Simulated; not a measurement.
# Ti2CuSb3: a trial structure relaxed

Aim: relax Ti2CuSb3 from this start, structure reported for this formula (P-4m2, No. 115), and see where it ends.

Program: an electronic-structure code. Level of theory: DFT PBEsol, scalar-relativistic, plane waves, PAW. These are calculated values, not measurements.

### 1 The structure to begin with

The structure is tetragonal, space group P-4m2 (No. 115). The conventional cell has a = 3.924 Å, b = 3.924 Å, c = 8.645 Å, α = 90.00°, β = 90.00°, γ = 90.00°. Around Ti (site symmetry 2mm) lie 7 Sb at 2.95 to 3.04 Å and 2 Cu at 3.04 Å. Cu (site symmetry -4m2) is surrounded by 4 Sb at 2.77 Å and 4 Ti at 3.04 Å. Sb (site symmetry 2mm) has 5 Ti at 2.95 to 3.01 Å in its first shell of neighbours. Sb (site symmetry -4m2) has 4 Cu at 2.77 Å and 4 Ti at 3.04 Å in its first shell of neighbours.

Structure file:

```
CELL_PARAMETERS angstrom
3.92380 0.00000 0.00000
0.00000 3.92380 0.00000
0.00000 0.00000 8.64450
ATOMIC_POSITIONS crystal
Ti 0.00000 0.50000 0.73150
Ti 0.50000 0.00000 0.26850
Cu 0.00000 0.00000 0.00000
Sb 0.00000 0.50000 0.38350
Sb 0.50000 0.00000 0.61650
Sb 0.50000 0.50000 0.00000
```

### 2 Quick check of gap, pressure and forces

input.yaml reads:

```yaml
crystal:
  lattice:
    - [3.9238, 0.0, 0.0]
    - [0.0, 3.9238, 0.0]
    - [0.0, 0.0, 8.6445]
  atoms:
    - { symbol: Ti, position: [0.0, 0.5, 0.7315] }
    - { symbol: Ti, position: [0.5, 0.0, 0.2685] }
    - { symbol: Cu, position: [0.0, 0.0, 0.0] }
    - { symbol: Sb, position: [0.0, 0.5, 0.3835] }
    - { symbol: Sb, position: [0.5, 0.0, 0.6165] }
    - { symbol: Sb, position: [0.5, 0.5, 0.0] }
basis:
  ecutwfc: 420
kpoints:
  mp_grid: { grid: [6, 6, 2] }
hamiltonian:
  xc: pbesol
scf:
  occupations: { method: gaussian, width: 0.1 }
  lower_state_search: "off"
output:
  forces: true
  stress: true
  eigenvalues: true
```

Command:

```bash
$ dft run input.yaml --threads 1 --pin off --max-ram 2560MiB --backend cpu --events-out ev --progress --plain --runs-dir out
```

Log, cut to the lines that bear on the results:

```text
[...]
SCF converged after 8 iterations
Free energy (F): -30762.181476 eV
[...]
E sigma→0 (E₀):  -30762.163268 eV
Entropy (-TS):   -0.036416 eV (-6.069 meV/atom)
Fermi energy:    11.481483 eV
[...]
--- Forces (eV/Å), atoms counted from 1 ---
  atom   1  Ti     0.00000000     0.00000000     0.28702892
  atom   2  Ti     0.00000000     0.00000000    -0.28702892
  atom   3  Cu    -0.00000000     0.00000000     0.00000000
  atom   4  Sb     0.00000000     0.00000000    -0.27427756
  atom   5  Sb    -0.00000000     0.00000000     0.27427756
  atom   6  Sb     0.00000000     0.00000000     0.00000000
[...]
--- Stress (GPa, compression-positive) ---
      -11.273457       0.000000       0.000000
        0.000000     -11.273457       0.000000
        0.000000       0.000000     -10.810075
  P = ⅓ Tr σ = -11.1190 GPa (-111.190 kbar)
--- Band table (eV; the first three rows and the last of 20) ---
[...]
```

Wall time 11 s (1 thread of Arm Neoverse V2, shared host); peak memory 0.41 GiB.

Read-out: pressure -11.1 GPa, largest force 0.29 eV/Å, gap on this mesh none (metal). Stress or forces are large, so a loose relaxation on a coarse mesh comes first.

[end of part 1 of 3]
